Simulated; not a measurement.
# Se: stress in a strained cell

Aim: deform Se (zz strain of -2 %) and compute stress, forces and field gradients with LAPW, PAW and all-electron datasets made for the crystal.

Program: an electronic-structure code. Level of theory: DFT PBE, scalar-relativistic. These are calculated values, not measurements.

## 1. Starting point

It takes space group P3_221 (No. 154, trigonal). Conventional cell: a = 4.355 Å, b = 4.355 Å, c = 4.949 Å, α = 90.00°, β = 90.00°, γ = 120.00°. Se (site symmetry 2) has 2 Se at 2.32 Å as nearest neighbours.

Coordinates:

```
Se
1.0
     4.35517    0.00000    0.00000
    -2.17758    3.77169    0.00000
     0.00000    0.00000    4.94945
Se
3
Direct
  0.21700 0.00000 0.16667
  0.00000 0.21700 0.83333
  0.78300 0.78300 0.50000
```

Atoms are numbered in the order of the input: Se1, Se2, Se3.

## 2. After the deformation

Space group P3_221 before, P3_221 after.

## 3. LAPW, all electrons

input.yaml reads:

```yaml
crystal:
  lattice:
    - [4.3551696776, 0.0, 0.0]
    - [-2.1775848388, 3.7716875786, 0.0]
    - [0.0, 0.0, 4.850461]
  atoms:
    - { symbol: Se, position: [0.217, 0.0, 0.1666666667] }
    - { symbol: Se, position: [0.0, 0.217, 0.8333333333] }
    - { symbol: Se, position: [0.783, 0.783, 0.5] }
kpoints:
  mp_grid: { grid: [8, 8, 6] }
  band_path:
    path:
      - [0.0, 0.0, 0.0]
      - [0.5, 0.0, 0.0]
      - [0.3333333333, 0.3333333333, 0.0]
      - [0.0, 0.0, 0.0]
      - [0.0, 0.0, 0.5]
      - [0.5, 0.0, 0.5]
      - [0.3333333333, 0.3333333333, 0.5]
      - [0.0, 0.0, 0.5]
      - [0.5, 0.0, 0.5]
    npoints: 5
scf:
  occupations: { method: fermi_dirac, width: 0.03 }
hamiltonian:
  xc: pbe
  pseudopotentials: { kind: all_electron, lapw: { basis_error: 0.0005 } }
output:
  forces: true
  stress: true
  eigenvalues: true
```

The run is started by

```bash
> dft run input.yaml --threads 1 --pin off --max-ram 4096MiB --backend cpu --events-out ev --progress --plain --runs-dir out
```

Standard output:

```text
LAPW: plane waves up to 10.032 Å⁻¹, error target 5.0e-4 eV per atom; small_component_spin mean_spin; Se in spheres of 1.150 Å, 24 of its electrons in bands, Dirac shells []
Engine: dft
Pseudopotentials: kind: all_electron
Pseudopotential: Se, LAPW, valence charge 24, Koelling and Harmon's equation, gaussian nucleus
Functional definition: PBE
  parameter kappa = 0.804
  parameter beta = 0.06672455060314922
  exchange = pbe_x(kappa = kappa, mu = beta*pi^2/3)
  correlation = pbe_c(beta = beta)
Crystal: 3 atoms, lattice volume = 79.675 Å³
Basis set: ecut = 383.43436705603455 eV, 1329 PW (Γ), exchange–correlation at level 2
Bands: 44, of which v1, the nominal top of the filled ones, is band 36 counted from 1 (35 counted from 0)
Symmetry: 6 space group operations
Space group: P3221 (ITA 154), of the structure as read, at distance tolerance 4.3e-5 Å
k-points: 50 of 384 (time reversal used)
Non-local potential: Se, projectors of the file, none
Initial density: superposition of atomic densities (chi_scale 0.1, normalization cell)
Initial wavefunctions: plane waves of lowest kinetic energy (no species holds an atomic orbital)
Functional: x = pbe(κ = 0.804, μ = 0.2195149727645171), c = pbe(β = 0.06672455060314922)
iter 1 solved again at ethr=3.86e-4 eV; its pass at ethr=1.00e-1 eV (dr2=2.78e-1 eV) is discarded
SCF iter   1: F=—  HF=-198376.849608 eV  |F-HF|=—  |Δ(HF+E_count)|=         —  Δρ=2.22e-2  dr2=2.78e-1  ethr=3.86e-4  ⟨swp⟩=2.3  Hψ=13751  notcnv=0
preconditioner: auto → Resta (q_TF=auto, 2.683 Å⁻¹)  ε∞=3.0  [insulator: Δε(μ)=1.377 eV  Ē_g=12.578 eV  σ=0.030 eV  W_gap=1.00  n_scr=22 (ndim 8)  ℏωp=17.6 eV  f_vac=0.181  D(μ)=0.00/eV (n_scr^D=0)  ε∞_Penn≈3.0]
SCF iter   2: F=—  HF=-198376.791498 eV  |F-HF|=—  |Δ(HF+E_count)|=   5.81e-2  Δρ=1.25e-2  dr2=9.64e-2  ethr=3.86e-4  ⟨swp⟩=2.0  Hψ=6350  notcnv=0
iter 3 solved again at ethr=3.96e-6 eV; its pass at ethr=1.34e-4 eV (dr2=2.85e-3 eV) is discarded
SCF iter   3: F=—  HF=-198376.778746 eV  |F-HF|=—  |Δ(HF+E_count)|=   1.28e-2  Δρ=1.84e-3  dr2=2.84e-3  ethr=3.96e-6  ⟨swp⟩=2.0  Hψ=10800  notcnv=0
SCF iter   4: F=—  HF=-198376.782616 eV  |F-HF|=—  |Δ(HF+E_count)|=         —  Δρ=5.16e-4  dr2=3.12e-4  ethr=3.94e-6  ⟨swp⟩=2.2  Hψ=6045  notcnv=0
the basis was enlarged: its passes take 761.0 KiB over the memory plan, 1 of 1 planned eigensolver slots
SCF iter   5: F=—  HF=-198376.782625 eV  |F-HF|=—  |Δ(HF+E_count)|=   8.82e-6  Δρ=1.99e-4  dr2=3.94e-5  ethr=4.33e-7  ⟨swp⟩=3.0  Hψ=6377  notcnv=0
SCF iter   6: F=—  HF=-198376.782671 eV  |F-HF|=—  |Δ(HF+E_count)|=   4.53e-5  Δρ=7.67e-5  dr2=6.27e-6  ethr=5.47e-8  ⟨swp⟩=3.0  Hψ=6302  notcnv=0
SCF iter   7: F=—  HF=-198376.782674 eV  |F-HF|=—  |Δ(HF+E_count)|=   3.85e-6  Δρ=4.42e-5  dr2=1.84e-6  ethr=8.71e-9  ⟨swp⟩=3.0  Hψ=6242  notcnv=0
SCF iter   8: F=—  HF=-198376.782679 eV  |F-HF|=—  |Δ(HF+E_count)|=   5.04e-6  Δρ=1.06e-5  dr2=1.13e-7  ethr=2.55e-9  ⟨swp⟩=3.0  Hψ=6389  notcnv=0
SCF iter   9: F=-198376.782680 eV  HF=-198376.782680 eV  |F-HF|=6.72e-9  |Δ(HF+E_count)|=   3.24e-7  Δρ=2.08e-6  dr2=3.61e-9  ethr=1.57e-10  ⟨swp⟩=3.0  Hψ=6398  notcnv=0
SCF 1 converged in 9 iterations: F = -198376.782680 eV  dr2 = 3.61e-9
NSCF: frozen V_eff on 41 k-points
SCF converged after 9 iterations
Free energy (F): -198376.782680 eV
Harris-Foulkes:  -198376.782680 eV  (|F-HF|=6.72e-9)
Internal energy: -198376.782680 eV  (E = F + TS)
E sigma→0 (E₀):  -198376.782680 eV
Fermi energy:    8.500130 eV
--- Per-component energies (eV) ---
  E_band       = -4912.316870
  E_kinetic    = 203089.002629
  E_xc         = -7186.984996
  E_electrostatic = -394278.800313  (all electrons and nuclei)
  E_smearing   = -0.000000  (= −TS)
  E_closure    = 0.000000  (closes the sum)
  E_atoms      = -198366.516022  (free atoms, spherical and without spin; not in F)
  Σ components = -198376.782680   (vs F -198376.782680, Δ=0.00e0)
  Basis errors (estimates in eV, not in F): energy 2.8e-4 per atom: plane waves 2.6e-4 (1.5e-4 summed), levels above the bands 2.2e-121, relativity 4.1e-8, radial functions 1.8e-5, core shells 1.8e-10; eigenvalues (radial functions only) 2.7e-7; not estimated: angular momenta, meshes, grids; target (lapw.basis_error) 5.0e-4; muffin-tin radii Se 1.150 Å
--- Forces (eV/Å), atoms counted from 1 ---
  atom   1  Se     1.46455040    -0.00000000     0.00000000
  atom   2  Se    -0.73227520     1.26833785     0.00000000
  atom   3  Se    -0.73227520    -1.26833785    -0.00000000
  max |Σ_I F_I| component: 2.22e-16 eV/Å
--- Stress (GPa, compression-positive) ---
        6.077603      -0.000000      -0.000000
       -0.000000       6.077603      -0.000000
       -0.000000      -0.000000      10.535669
  P = ⅓ Tr σ = 7.5636 GPa (75.636 kbar)
--- Band table (eV; the first three rows and the last of 50) ---
  k-point 0: bands = ["-200.6405", "-200.6399", "-200.6399", "-140.2213", "-140.2213", "-140.2170", "-140.1549", "-140.1523", "-140.1523", "-139.9478", "-139.9478", "-139.9477", "-40.5015", "-40.5015", "-40.4506", "-40.4398", "-40.4398", "-40.3770", "-40.2866", "-40.2799", "-40.2799", "-40.2319", "-40.2319", "-40.2274", "-40.2153", "-40.1796", "-40.1796", "-8.5344", "-4.0396", "-4.0396", "3.7329", "3.7329", "3.8661", "5.5149", "5.5149", "7.3901", "10.0020", "10.0020", "10.2361", "13.8985", "14.2202", "14.2202", "16.2154", "16.5674"]
  k-point 1: bands = ["-200.6405", "-200.6401", "-200.6398", "-140.2220", "-140.2204", "-140.2172", "-140.1547", "-140.1528", "-140.1519", "-139.9478", "-139.9477", "-139.9477", "-40.5140", "-40.4866", "-40.4516", "-40.4450", "-40.4323", "-40.3816", "-40.2864", "-40.2825", "-40.2773", "-40.2335", "-40.2303", "-40.2275", "-40.2128", "-40.1845", "-40.1763", "-8.3920", "-5.2525", "-2.8456", "3.3093", "3.9369", "3.9566", "5.6040", "5.7906", "7.1461", "9.7200", "9.7483", "9.9792", "14.5242", "14.5862", "14.8187", "15.2850", "15.9653"]
  k-point 2: bands = ["-200.6404", "-200.6402", "-200.6398", "-140.2225", "-140.2194", "-140.2177", "-140.1544", "-140.1534", "-140.1516", "-139.9478", "-139.9477", "-139.9477", "-40.5222", "-40.4722", "-40.4548", "-40.4483", "-40.4220", "-40.3936", "-40.2860", "-40.2844", "-40.2752", "-40.2348", "-40.2291", "-40.2279", "-40.2065", "-40.1910", "-40.1744", "-7.9696", "-6.3602", "-1.8715", "2.7748", "4.0971", "4.1147", "5.8455", "6.3247", "6.6142", "9.2957", "9.3637", "9.5273", "14.2700", "14.8718", "15.7376", "16.0502", "16.0517"]
  k-point 49: bands = ["-200.6403", "-200.6403", "-200.6397", "-140.2226", "-140.2185", "-140.2185", "-140.1540", "-140.1540", "-140.1515", "-139.9478", "-139.9477", "-139.9477", "-40.5251", "-40.4610", "-40.4610", "-40.4493", "-40.4085", "-40.4084", "-40.2856", "-40.2856", "-40.2743", "-40.2357", "-40.2281", "-40.2281", "-40.1997", "-40.1996", "-40.1724", "-6.9320", "-6.8865", "-2.6181", "1.6722", "2.7008", "2.7618", "6.6746", "7.1852", "7.7518", "9.1513", "10.7560", "10.9457", "14.2137", "15.5193", "16.4475", "16.7100", "18.1444"]
```

Wall time 2.2 min (1 thread of Arm Neoverse V1, shared host); peak memory 0.52 GiB.

Read from it: pressure 7.56 GPa; gap 1.16 eV, indirect from L to H; largest force 1.465 eV/Å.

## 4. Frozen-core PAW

input.yaml reads:

```yaml
crystal:
  lattice:
    - [4.3551696776, 0.0, 0.0]
    - [-2.1775848388, 3.7716875786, 0.0]
    - [0.0, 0.0, 4.850461]
  atoms:
    - { symbol: Se, position: [0.217, 0.0, 0.1666666667] }
    - { symbol: Se, position: [0.0, 0.217, 0.8333333333] }
    - { symbol: Se, position: [0.783, 0.783, 0.5] }
kpoints:
  mp_grid: { grid: [8, 8, 6] }
scf:
  occupations: { method: fermi_dirac, width: 0.03 }
hamiltonian:
  xc: pbe
  pseudopotentials: { kind: paw }
output:
  forces: true
  stress: true
  eigenvalues: true
  efg: { contact_densities: true }
```

The run is started by

```bash
> dft run input.yaml --threads 1 --pin off --max-ram 4096MiB --backend cpu --events-out ev --progress --plain --runs-dir out
```

Standard output:

```text
[... 1 set-up line as earlier in the session ...]
Pseudopotentials: kind: paw
Pseudopotential: Se, paw, valence charge 16, recommended cutoff 420 eV (normal)
[... 5 set-up lines as earlier in the session ...]
Crystal: 3 atoms, lattice volume = 79.675 Å³
Basis set: ecut = 420 eV, 1571 PW (Γ), exchange–correlation on 60×60×72 points (8 copies of the dense FFT grid, shifted against one another)
Bands: 29, of which v1, the nominal top of the filled ones, is band 24 counted from 1 (23 counted from 0)
[... 2 set-up lines as earlier in the session ...]
k-points: 50 of 384 (time reversal used)
Non-local potential: Se, projectors of the file, l = 0: 2, l = 1: 2, l = 2: 3, l = 3: 1
PAW form: soft (Blöchl's): semilocal exchange-correlation on the pseudo side does not see the compensation charge
PAW one-centre angular grid: Se, 590 points (default); XC on 64 Gauss nodes
Initial density: superposition of atomic densities (neutral atoms: chi_scale 0, normalization atom), corrected by the library's trained network
Initial wavefunctions: pseudopotential atomic-orbital guess
[... 1 set-up line as earlier in the session ...]
SCF iter   1: F=—  HF=-16407.013368 eV  |F-HF|=—  |Δ(HF+E_count)|=         —  Δρ=1.51e-3  dr2=1.16e-3  ethr=1.77e-3  ⟨swp⟩=6.2  Hψ=6273  notcnv=0
preconditioner: auto → Resta (q_TF=auto, 2.507 Å⁻¹)  ε∞=3.7  [insulator: Δε(μ)=1.268 eV  Ē_g=10.769 eV  σ=0.030 eV  W_gap=1.00  n_scr=20 (ndim 8)  ℏωp=17.6 eV  f_vac=0.099  D(μ)=0.00/eV (n_scr^D=0)  ε∞_Penn≈3.7]
SCF iter   2: F=—  HF=-16407.013672 eV  |F-HF|=—  |Δ(HF+E_count)|=   3.04e-4  Δρ=8.76e-4  dr2=3.83e-4  ethr=2.41e-6  ⟨swp⟩=2.0  Hψ=3247  notcnv=0  defer=33
SCF iter   3: F=—  HF=-16407.014039 eV  |F-HF|=—  |Δ(HF+E_count)|=   3.67e-4  Δρ=2.56e-4  dr2=4.44e-5  ethr=7.98e-7  ⟨swp⟩=3.0  Hψ=2785  notcnv=0  defer=33
SCF iter   4: F=—  HF=-16407.014086 eV  |F-HF|=—  |Δ(HF+E_count)|=   4.73e-5  Δρ=7.11e-5  dr2=2.49e-6  ethr=9.24e-8  ⟨swp⟩=3.0  Hψ=2604  notcnv=0  defer=33
SCF iter   5: F=—  HF=-16407.014088 eV  |F-HF|=—  |Δ(HF+E_count)|=   1.97e-6  Δρ=1.57e-5  dr2=2.26e-7  ethr=5.19e-9  ⟨swp⟩=2.0  Hψ=2604  notcnv=0  defer=33
SCF iter   6: F=-16407.014089 eV  HF=-16407.014089 eV  |F-HF|=2.04e-8  |Δ(HF+E_count)|=   2.93e-7  Δρ=5.55e-6  dr2=3.22e-8  ethr=2.08e-10  ⟨swp⟩=7.0  Hψ=5703  notcnv=0
SCF 1 converged in 6 iterations: F = -16407.014089 eV  dr2 = 3.22e-8
SCF converged after 6 iterations
Free energy (F): -16407.014089 eV
Harris-Foulkes:  -16407.014089 eV  (|F-HF|=2.04e-8)
Internal energy: -16407.014089 eV  (E = F + TS)
E sigma→0 (E₀):  -16407.014089 eV
Fermi energy:    7.954017 eV
--- Per-component energies (eV) ---
  E_band       = -1212.412916
  E_kinetic    = 355.632880
  E_local      = -7771.737096  (includes V_loc(G=0)·N_el)
  E_nonlocal   = -1783.653546
  E_hartree    = 3813.887478
  E_xc         = -312.622815
  E_vxc        = -294.366839  (∫ρ·V_xc dr)
  E_paw        = -5735.343855  (= ΣΔE_a)
  E_vpaw       = 653.935105  (= ΣTr[D̂ρ^β])
  E_aug_tail   = -0.001801  (compensation charges beyond the density's cutoff)
  E_ewald      = -4973.175334
  E_smearing   = -0.000000  (= −TS)
  E_closure    = 0.000000  (closes the sum)
  Σ components = -16407.014089   (vs F -16407.014089, Δ=0.00e0)
--- Forces (eV/Å), atoms counted from 1 ---
  atom   1  Se     1.47162734    -0.00000000     0.00000000
  atom   2  Se    -0.73581367     1.27446666    -0.00000000
  atom   3  Se    -0.73581367    -1.27446666     0.00000000
  max |Σ_I F_I| component: 1.11e-16 eV/Å
--- Stress (GPa, compression-positive) ---
        6.090308      -0.000000      -0.000000
       -0.000000       6.090308      -0.000000
       -0.000000      -0.000000      10.560201
  P = ⅓ Tr σ = 7.5803 GPa (75.803 kbar)
--- PAW observables at the nuclei: V_zz in 10²¹ V/m², potentials from the cell's mean, atoms counted from 1 ---
  atom   1  Se V_zz =   -50.890121   η = 0.3916   by run symmetry: allowed
            electrostatic potential = -4708.078153 V   contact ρ = 262901.795635 e/Å³
  atom   2  Se V_zz =   -50.890121   η = 0.3916   by run symmetry: allowed
            electrostatic potential = -4708.078153 V   contact ρ = 262901.795635 e/Å³
  atom   3  Se V_zz =   -50.890121   η = 0.3916   by run symmetry: allowed
            electrostatic potential = -4708.078153 V   contact ρ = 262901.795635 e/Å³
--- Band table (eV; the first three rows and the last of 50) ---
  k-point 0: bands = ["-41.0504", "-41.0504", "-40.9994", "-40.9886", "-40.9886", "-40.9259", "-40.8182", "-40.8113", "-40.8113", "-40.7580", "-40.7580", "-40.7533", "-40.7373", "-40.7018", "-40.7018", "-9.0829", "-4.5852", "-4.5852", "3.1885", "3.1885", "3.3213", "4.9731", "4.9731", "6.8493", "9.4524", "9.4524", "9.6902", "13.3550", "13.6760"]
  k-point 1: bands = ["-41.0631", "-41.0354", "-41.0004", "-40.9939", "-40.9811", "-40.9304", "-40.8180", "-40.8138", "-40.8087", "-40.7596", "-40.7564", "-40.7534", "-40.7350", "-40.7069", "-40.6983", "-8.9405", "-5.7991", "-3.3899", "2.7634", "3.3922", "3.4129", "5.0624", "5.2487", "6.6051", "9.1712", "9.1990", "9.4336", "13.9796", "14.0423"]
  k-point 2: bands = ["-41.0714", "-41.0210", "-41.0036", "-40.9971", "-40.9706", "-40.9421", "-40.8176", "-40.8157", "-40.8067", "-40.7608", "-40.7552", "-40.7538", "-40.7290", "-40.7135", "-40.6963", "-8.5179", "-6.9075", "-2.4141", "2.2272", "3.5528", "3.5713", "5.3040", "5.7829", "6.0726", "8.7477", "8.8150", "8.9817", "13.7262", "14.3281"]
  k-point 49: bands = ["-41.0742", "-41.0099", "-41.0099", "-40.9981", "-40.9569", "-40.9569", "-40.8170", "-40.8169", "-40.8059", "-40.7616", "-40.7541", "-40.7541", "-40.7223", "-40.7221", "-40.6941", "-7.4801", "-7.4348", "-3.1592", "1.1245", "2.1574", "2.2185", "6.1321", "6.6439", "7.2115", "8.5993", "10.2087", "10.3982", "13.6692", "14.9742"]
```

It took 11 s on 1 thread of Arm Neoverse V1, shared host; peak memory 0.35 GiB.

This run gives: pressure 7.58 GPa; gap on the k mesh 1.27 eV; largest force 1.472 eV/Å; Vzz Se1 -50.9 (η = 0.39) (10²¹ V/m²).

(Part 1 of 2 ends here.)
